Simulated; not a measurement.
# SrSi3Ni (I4mm): relaxation of cell and atoms with BLYP

Aim: the relaxation of cell and atoms of SrSi3Ni with BLYP.

All numbers are computed with an electronic-structure code; they aren't measurements. Logs are shortened: lines on timing, memory, paths and dates and some standing lists are left out, and cuts for length are marked.

### Step 1. The crystal as given

It takes space group I4mm (No. 107, tetragonal). Conventional cell: a = 4.172 Å, b = 4.172 Å, c = 9.782 Å, α = 90.00°, β = 90.00°, γ = 90.00°. Sr (site symmetry 4mm) has 12 Si at 3.10 to 3.22 Å and 5 Ni at 3.28 to 3.46 Å as nearest neighbours. Around Ni (site symmetry 4mm) lie 5 Si at 2.33 to 2.37 Å. Si (site symmetry 2mm) has 2 Ni at 2.33 Å and 2 Si at 2.56 Å as nearest neighbours. Si (site symmetry 4mm) has 1 Ni at 2.37 Å and 4 Si at 2.56 Å as nearest neighbours.

The cell comes from a database or a generator and needn't be the stable form of this composition.

### Step 2. Relaxation of cell and atoms, BLYP, collinear spin, ferromagnetic start

The input, input.yaml:

```yaml
crystal:
  lattice:
    - [-2.08616947, 2.08616947, 4.89079699]
    - [2.08616947, -2.08616947, 4.89079699]
    - [2.08616947, 2.08616947, -4.89079699]
  atoms:
    - { symbol: Sr, position: [0.59889668, 0.59889668, 0.0] }
    - { symbol: Ni, position: [0.24478056, 0.24478056, 0.0], spin: 1.0 }
    - { symbol: Si, position: [0.84996343, 0.34996343, 0.5] }
    - { symbol: Si, position: [0.34996343, 0.84996343, 0.5] }
    - { symbol: Si, position: [0.00209488, 0.00209488, 0.0] }
hamiltonian:
  xc: blyp
  pseudopotentials: { kind: paw }
magnetization:
  spin_polarized: true
kpoints:
  mp_grid: { grid: [7, 7, 7] }
scf:
  occupations: { method: fermi_dirac, width: 0.05 }
output:
  forces: true
  stress: true
  eigenvalues: true
relax:
  f_tol: 0.01
  max_steps: 40
  cell: { stress_tol: 0.05 }
```

Potentials or basis: built-in PAW.

On the command line:

```sh
dft run input.yaml --threads 2 --pin off --max-ram 5632MiB --backend cpu --events-out ev --progress --plain --runs-dir out
```

Output:

```text
Warning: RAYON_NUM_THREADS=2 ignored (pool sized by the plan → 2); use --threads N
Engine: dft, aarch64-unknown-linux-gnu
Pseudopotentials: kind: paw
Pseudopotential: Sr, paw, valence charge 10, recommended cutoff 420 eV (normal), Sr.paw
Pseudopotential: Ni, paw, valence charge 18, recommended cutoff 420 eV (normal), Ni.paw
Pseudopotential: Si, paw, valence charge 4, recommended cutoff 420 eV (normal), Si.paw
Functional definition: BLYP
  parameter beta = 0.0042
  parameter a = 0.04918
  parameter b = 0.132
  parameter c = 0.2533
  parameter d = 0.349
  exchange = b88_x(beta = beta)
  correlation = lyp_c(a = a, b = b, c = c, d = d)
Crystal: 5 atoms, lattice volume = 85.141 Å³
Basis set: ecut = 420 eV, 1661 PW (Γ), exchange–correlation on 80×80×80 points (8 copies of the dense FFT grid, shifted against one another)
Bands: 26, of which v1, the nominal top of the filled ones, is band 20 counted from 1 (19 counted from 0)
Symmetry: 8 space group operations
Space group: I4mm (ITA 107), of the structure as read, at distance tolerance 4.4e-5 Å
Magnetic group: BNS 107.227 (UNI 887), of the structure as read, at distance tolerance 4.4e-5 Å
k-points: 40 of 343 (time reversal used)
Non-local potential: Sr, projectors of the file, l = 0: 3, l = 1: 2, l = 2: 2
Non-local potential: Ni, projectors of the file, l = 0: 3, l = 1: 2, l = 2: 3, l = 3: 1
Non-local potential: Si, projectors of the file, l = 0: 2, l = 1: 2, l = 2: 2
PAW form: soft (Blöchl's): semilocal exchange-correlation on the pseudo side does not see the compensation charge
PAW frozen core: Sr, regenerated for the run's functional, and the local potential with it (the file was generated under x = pbe(κ = 0.804, μ = 0.2195149727645171), c = pbe(β = 0.06672455060314922))
PAW frozen core: Ni, regenerated for the run's functional, and the local potential with it (the file was generated under x = pbe(κ = 0.804, μ = 0.2195149727645171), c = pbe(β = 0.06672455060314922))
PAW frozen core: Si, regenerated for the run's functional, and the local potential with it (the file was generated under x = pbe(κ = 0.804, μ = 0.2195149727645171), c = pbe(β = 0.06672455060314922))
PAW one-centre angular grid: Sr, 110 points (default); XC on 64 Gauss nodes
PAW one-centre angular grid: Ni, 590 points (default); XC on 64 Gauss nodes
PAW one-centre angular grid: Si, 110 points (default); XC on 64 Gauss nodes
Initial density: superposition of atomic densities (chi_scale 0.1, normalization cell, long waves kept (reshape's long-wave potential 0.00 eV rms))
Starting moments: Σ|m| = 1 μB on 1 of 5 sites
Initial wavefunctions: pseudopotential atomic-orbital guess
Functional: x = b88, c = lyp
SCF iter   1: F=—  HF=-11326.331077 eV  |F-HF|=—  |Δ(HF+E_count)|=         —  Δρ=8.59e-2 (↑8.59e-2 ↓5.89e-2)  dr2=1.30e1  dr2_m=1.65e-1  M=0.414 μB ∫|m|=0.900 μB  β_m=0.30  ethr=3.10e-3  ⟨swp⟩=7.6  Hψ=11548  notcnv=0
Mixer restart at iter 1: flushing history
preconditioner: auto → Kerker (q_TF=auto, 2.406 Å⁻¹)  [metal: Δε(μ)=0.035 eV  Ē_g=9.454 eV  σ=0.050 eV  W_gap=0.17  n_scr=14 (ndim 8)  ℏωp=22.0 eV  f_vac=0.000  D(μ)=1.98/eV (n_scr^D=10)]
spin=Collinear: Kerker preconditioning applied to the charge; magnetization (m = ρ↑ − ρ↓) channel mixes plain (no charge-response kernel on spin).
SCF iter   2: F=—  HF=-11322.400348 eV  |F-HF|=—  |Δ(HF+E_count)|=    3.93e0  Δρ=4.49e-2 (↑1.36e-2 ↓4.49e-2)  dr2=1.76e0  dr2_m=2.96e-1  M=0.247 μB ∫|m|=0.666 μB  β_m=0.27  ethr=3.10e-3  ⟨swp⟩=3.5  Hψ=5700  notcnv=0  defer=58
SCF iter   3: F=—  HF=-11323.148962 eV  |F-HF|=—  |Δ(HF+E_count)|=   7.49e-1  Δρ=2.50e-2 (↑1.57e-2 ↓2.50e-2)  dr2=4.63e-1  dr2_m=2.46e-1  M=0.227 μB ∫|m|=0.627 μB  β_m=0.34  ethr=3.10e-3  ⟨swp⟩=2.0  Hψ=3809  notcnv=0  defer=68
SCF iter   4: F=—  HF=-11324.148564 eV  |F-HF|=—  |Δ(HF+E_count)|=    1.00e0  Δρ=2.79e-2 (↑6.19e-3 ↓2.79e-2)  dr2=6.04e-1  dr2_m=1.82e-1  M=0.115 μB ∫|m|=0.385 μB  β_m=0.26  ethr=1.16e-3  ⟨swp⟩=2.4  Hψ=3117  notcnv=0  defer=68
SCF iter   5: F=—  HF=-11324.680469 eV  |F-HF|=—  |Δ(HF+E_count)|=   5.32e-1  Δρ=1.64e-2 (↑1.64e-2 ↓4.18e-3)  dr2=1.42e-1  dr2_m=5.85e-2  M=0.058 μB ∫|m|=0.224 μB  β_m=0.73  ethr=1.16e-3  ⟨swp⟩=3.1  Hψ=4232  notcnv=0  defer=71
SCF iter   6: F=—  HF=-11324.711080 eV  |F-HF|=—  |Δ(HF+E_count)|=         —  Δρ=3.99e-3 (↑3.90e-3 ↓3.99e-3)  dr2=4.34e-2  dr2_m=1.79e-4  M=-0.003 μB ∫|m|=0.014 μB  β_m=0.73  ethr=3.56e-4  ⟨swp⟩=3.0  Hψ=3839  notcnv=0  defer=69
Mixer restart at iter 6: flushing history
SCF iter   7: F=—  HF=-11324.729463 eV  |F-HF|=—  |Δ(HF+E_count)|=   1.84e-2  Δρ=5.91e-3 (↑5.70e-3 ↓5.91e-3)  dr2=6.46e-2  dr2_m=3.09e-5  M=-0.001 μB ∫|m|=0.007 μB  β_m=0.41  ethr=1.08e-4  ⟨swp⟩=2.1  Hψ=4172  notcnv=0  defer=70
[... 81 lines left out ...]
spin=Collinear: Kerker preconditioning applied to the charge; magnetization (m = ρ↑ − ρ↓) channel mixes plain (no charge-response kernel on spin).
SCF iter   2: F=—  HF=-11324.845006 eV  |F-HF|=—  |Δ(HF+E_count)|=   3.91e-3  Δρ=1.08e-4 (↑1.08e-4 ↓1.08e-4)  dr2=4.53e-6  dr2_m=3.48e-13  M=-0.000 μB ∫|m|=0.000 μB  β_m=0.48  ethr=1.20e-7  ⟨swp⟩=2.1  Hψ=2820  notcnv=0
SCF iter   3: F=—  HF=-11324.845390 eV  |F-HF|=—  |Δ(HF+E_count)|=   3.84e-4  Δρ=7.54e-5 (↑7.54e-5 ↓7.54e-5)  dr2=5.63e-6  dr2_m=1.39e-13  M=-0.000 μB ∫|m|=0.000 μB  β_m=0.44  ethr=1.13e-8  ⟨swp⟩=2.0  Hψ=3706  notcnv=0
SCF iter   4: F=—  HF=-11324.845580 eV  |F-HF|=—  |Δ(HF+E_count)|=   1.90e-4  Δρ=2.00e-5 (↑2.00e-5 ↓2.00e-5)  dr2=8.20e-7  dr2_m=2.73e-14  M=-0.000 μB ∫|m|=0.000 μB  β_m=0.72  ethr=1.13e-8  ⟨swp⟩=2.0  Hψ=2702  notcnv=0
SCF iter   5: F=—  HF=-11324.845591 eV  |F-HF|=—  |Δ(HF+E_count)|=   1.12e-5  Δρ=2.14e-5 (↑2.14e-5 ↓2.14e-5)  dr2=1.49e-6  dr2_m=4.95e-14  M=-0.000 μB ∫|m|=0.000 μB  β_m=0.86  ethr=2.05e-9  ⟨swp⟩=2.0  Hψ=2704  notcnv=0
SCF iter   6: F=—  HF=-11324.845594 eV  |F-HF|=—  |Δ(HF+E_count)|=   3.14e-6  Δρ=1.65e-5 (↑1.65e-5 ↓1.65e-5)  dr2=8.90e-7  dr2_m=5.02e-14  M=0.000 μB ∫|m|=0.000 μB  β_m=0.83  ethr=2.05e-9  ⟨swp⟩=2.0  Hψ=2824  notcnv=0
SCF iter   7: F=—  HF=-11324.845595 eV  |F-HF|=—  |Δ(HF+E_count)|=   9.15e-7  Δρ=4.38e-6 (↑4.38e-6 ↓4.37e-6)  dr2=6.21e-8  dr2_m=2.64e-14  M=0.000 μB ∫|m|=0.000 μB  β_m=0.91  ethr=2.05e-9  ⟨swp⟩=2.0  Hψ=2899  notcnv=0
SCF iter   8: F=—  HF=-11324.845595 eV  |F-HF|=—  |Δ(HF+E_count)|=   6.63e-8  Δρ=4.47e-7 (↑4.47e-7 ↓4.40e-7)  dr2=5.74e-10  dr2_m=1.52e-14  M=0.000 μB ∫|m|=0.000 μB  β_m=0.96  ethr=1.55e-10  ⟨swp⟩=2.0  Hψ=2968  notcnv=0
SCF iter   9: F=—  HF=-11324.845595 eV  |F-HF|=—  |Δ(HF+E_count)|=   1.12e-7  Δρ=3.02e-7 (↑3.02e-7 ↓3.01e-7)  dr2=2.53e-10  dr2_m=3.93e-16  M=-0.000 μB ∫|m|=0.000 μB  β_m=0.98  ethr=1.44e-12  ⟨swp⟩=2.2  Hψ=3594  notcnv=0
SCF iter  10: F=—  HF=-11324.845595 eV  |F-HF|=—  |Δ(HF+E_count)|=  4.07e-10  Δρ=4.94e-8 (↑4.94e-8 ↓4.93e-8)  dr2=8.71e-12  dr2_m=4.44e-17  M=-0.000 μB ∫|m|=0.000 μB  β_m=0.99  ethr=1.00e-12  ⟨swp⟩=2.0  Hψ=2978  notcnv=0
SCF iter  11: F=—  HF=-11324.845595 eV  |F-HF|=—  |Δ(HF+E_count)|=  2.00e-11  Δρ=3.97e-8 (↑3.97e-8 ↓3.97e-8)  dr2=4.61e-12  dr2_m=1.36e-18  M=0.000 μB ∫|m|=0.000 μB  β_m=0.99  ethr=1.00e-12  ⟨swp⟩=1.0  Hψ=2080  notcnv=0
SCF iter  12: F=-11324.845595 eV  HF=-11324.845595 eV  |F-HF|=1.46e-11  |Δ(HF+E_count)|=  7.28e-12  Δρ=6.46e-8 (↑6.46e-8 ↓6.46e-8)  dr2=1.34e-11  dr2_m=4.44e-19  M=0.000 μB ∫|m|=0.000 μB  ethr=1.00e-12  ⟨swp⟩=3.0  Hψ=6712  notcnv=0
the starting moments were not kept: the SCF closed with an absolute magnetisation of 5.9e-10 μB, where they sum to 1 μB in size (1 site). That is at most 0.1 of that sum. Measured as dr2_m measures the in/out step, that magnetisation stands 2.5e-19 eV from none, at or under the dr2_threshold of 5.0e-11 eV: it is no larger than a step whose dr2_m would equal this threshold.
SCF 6 converged in 12 iterations: F = -11324.845595 eV  dr2 = 1.34e-11
relax step   6: F+E_penalty+E_count = -11324.84559524 eV  Δ(F+E_penalty+E_count) = -1.936e-3 eV  max|allowed force component| = 5.484e-3 eV/Å  Δτ_max = 0.0000 Å  P = +0.036 GPa  Ω = 91.839 Å³  stress off target by 3.90e-2 GPa  SCF on the basis re-selected at this cell (its energy is not comparable with the rows above)  (12 SCF iters)
basis re-selected at this cell: Δ(F+E_penalty+E_count) = -1.936e-3 eV, ΔP = +0.033 GPa vs the last step (what re-selecting the basis moved, of the pressure what is left beyond the Pulay correction that the steps carried, after the strain that the cell walked since its last selection, with what the two solves' SCF thresholds leave and, on support functions, any second-order correction that the steps lacked; it is no measure of the basis error at this ecutwfc). This SCF's stress stands 3.90e-2 GPa from its target on what of the cell is left free (relax.cell.stress_tol is 5.00e-2 GPa) and its largest allowed force component is 5.48e-3 eV/Å (relax.f_tol is 1.00e-2 eV/Å): within both
SCF converged after 12 iterations
Magnetization: 0.0000 μB (20.0000 up, 20.0000 down)
Absolute magnetization: 0.0000 μB (∫|ρ↑−ρ↓|, with the PAW one-centre terms)
Spin contamination: 0.0000 ħ² per cell (⟨S²⟩ above its minimum at these occupations)
Per-site moments (μB) at R_I (Å): [(-8.466161171900986e-12, 1.31213474510155), (2.55101102963919e-10, 0.9817603640817879), (-1.8808187749619364e-11, 0.9817603640817879), (-1.88079862834008e-11, 0.9817603640817879), (8.558861323137323e-13, 1.0049732307441412)]
Free energy (F): -11324.845595 eV
Harris-Foulkes:  -11324.845595 eV  (|F-HF|=1.46e-11)
Internal energy: -11324.831780 eV  (E = F + TS)
E sigma→0 (E₀):  -11324.838688 eV
Entropy (-TS):   -0.013815 eV (-2.763 meV/atom)
Fermi energy:    10.417257 eV
--- Per-component energies (eV) ---
  E_band       = -435.094522
  E_kinetic    = 652.345557
  E_local      = -6036.027934  (includes V_loc(G=0)·N_el)
  E_nonlocal   = 912.124109
  E_hartree    = 2506.744449
  E_xc         = -418.536842
  E_vxc        = -403.606707  (∫ρ·V_xc dr)
  E_paw        = -5901.843079  (= ΣΔE_a)
  E_vpaw       = -573.419284  (= ΣTr[D̂ρ^β])
  E_aug_tail   = 0.000484  (compensation charges beyond the density's cutoff)
  E_ewald      = -3039.760567
  E_core_change = 0.122043  (= ΣΔE_core)
  E_smearing   = -0.013815  (= −TS)
  E_closure    = -0.000000  (closes the sum)
  Σ components = -11324.845595   (vs F -11324.845595, Δ=0.00e0)
--- Forces (eV/Å), atoms counted from 1 ---
  atom   1  Sr    -0.00000000     0.00000000     0.00038806
  atom   2  Ni     0.00000000     0.00000000    -0.00192940
  atom   3  Si    -0.00000000     0.00000000    -0.00197135
  atom   4  Si     0.00000000    -0.00000000    -0.00197135
  atom   5  Si    -0.00000000     0.00000000     0.00548422
  max |Σ_I F_I| component: 1.79e-7 eV/Å
--- Stress (GPa, compression-positive) ---
        0.039019       0.000000       0.000000
        0.000000       0.039019       0.000000
       -0.000000       0.000000       0.028856
  P = ⅓ Tr σ = 0.0356 GPa (0.356 kbar)
--- Band table (eV; the first three rows and the last of 80) ---
  k-point 0 ↑: bands = ["-92.7138", "-53.2327", "-53.2327", "-53.1532", "-24.7483", "-6.8966", "-6.7580", "-6.7580", "-0.9081", "4.4057", "5.1428", "6.4357", "6.4357", "6.7480", "8.1880", "8.3236", "8.4604", "8.9704", "8.9704", "10.8115", "10.8115", "11.1381", "11.3422", "14.3066", "14.8729", "14.8729"]
  k-point 1 ↑: bands = ["-92.7138", "-53.2327", "-53.2327", "-53.1532", "-24.7462", "-6.8899", "-6.7922", "-6.7809", "-0.5785", "4.1669", "4.3026", "6.0829", "7.0298", "7.1840", "8.1585", "8.3781", "8.5064", "9.0835", "9.3535", "9.5309", "9.9775", "12.0120", "12.6638", "13.1190", "14.7579", "14.9445"]
  k-point 2 ↑: bands = ["-92.7138", "-53.2327", "-53.2327", "-53.1532", "-24.7415", "-6.8770", "-6.8521", "-6.8320", "0.3262", "3.1091", "3.8452", "5.8717", "7.0350", "7.3625", "7.7286", "8.3099", "8.6056", "8.6083", "8.7741", "9.1115", "11.8642", "11.9906", "13.3544", "14.6397", "14.7252", "15.0286"]
  k-point 39 ↓: bands = ["-92.7138", "-53.2327", "-53.2327", "-53.1532", "-24.7468", "-6.9487", "-6.7927", "-6.7582", "-0.1816", "2.8628", "4.3726", "6.7436", "6.7814", "7.5217", "8.2271", "8.2344", "8.4901", "8.9348", "10.7313", "10.8234", "11.5972", "11.9716", "12.9097", "12.9183", "13.1069", "13.3959"]
--- Relaxed structure (5 steps of the walk, 5 accepted, 1 SCFs on fresh bases) ---
  F+E_penalty+E_count = -11324.84559524 eV   max|allowed force component| = 5.484e-3 eV/Å   (the final SCF, on the basis selected at the relaxed cell)
  cell:  # Å, volume = 91.8391 Å³
    - [-2.1440118651347193, 2.1440118651347193, 4.994746296567515]
    - [2.1440118651347193, -2.1440118651347193, 4.994746296567515]
    - [2.1440118651347193, 2.1440118651347193, -4.994746296567515]
  atoms:
    - { symbol: Sr, position: [0.5984446184629192, 0.5984446184629192, 1.1964583794387062e-34] }
    - { symbol: Ni, position: [0.24606520346086985, 0.24606520346086985, 1.1575518284471422e-33] }
    - { symbol: Si, position: [0.8495050449101325, 0.3495050449101325, 0.49999999999999994] }
    - { symbol: Si, position: [0.3495050449101325, 0.8495050449101325, 0.49999999999999994] }
    - { symbol: Si, position: [0.0021790682559457365, 0.0021790682559457365, -1.6950007983627864e-33] }
```

It took 80 s on 2 threads of Arm Neoverse V2, shared host; peak memory 0.48 GiB.

What came out:

```yaml
Free_energy: -11324.8456 eV
Relaxed_volume: 18.37 Å³/atom
Relaxed_cell: a = 5.843 Å, b = 5.843 Å, c = 5.843 Å, α = 136.95°, β = 136.95°, γ = 62.52°
Space_group_after_relaxing_to_0.05_Å: I4mm (No. 107)
Energy_gained_by_relaxing: 26.3 meV/atom
Ionic_steps: 6
Pressure_after_relaxing: 0.0 GPa
Largest_force_after_relaxing: 0.005 eV/Å
Band_gap_on_the_k_mesh: none (metal or under the smearing width)
Net_moment: 0.00 μB per cell
Absolute_moment: 0.00 μB per cell
```

Forces on the atoms (eV/Å):
```
Sr   0.000  0.000  0.000
Ni   0.000  0.000 -0.002
Si   0.000  0.000 -0.002
Si   0.000  0.000 -0.002
Si   0.000  0.000  0.005
```

The path:
```
step  energy change (eV)  largest force (eV/Å)  volume (Å³)
   1              0.0000                0.1286        85.14
   2             -0.1217                0.0970        90.19
   3             -0.1290                0.0422        91.62
   4             -0.1294                0.0174        91.88
   5             -0.1295                0.0049        91.84
   6             -0.1314                0.0055        91.84
```

Final structure:
```
Sr Ni Si
1.0
    -2.14401    2.14401    4.99475
     2.14401   -2.14401    4.99475
     2.14401    2.14401   -4.99475
Sr Ni Si
1 1 3
Cartesian
  0.0000 0.0000 5.9782
  0.0000 0.0000 2.4581
  0.0000 2.1440 3.4914
  2.1440 0.0000 3.4914
  0.0000 0.0000 0.0218
```

Caveat: the plane-wave basis is chosen anew once the cell has moved, so the energies of steps on either side of that aren't comparable; the PAW data sets come from PBE, with cores solved anew for the run's functional, which leaves a small shift of forces and pressure; the starting moments weren't kept.
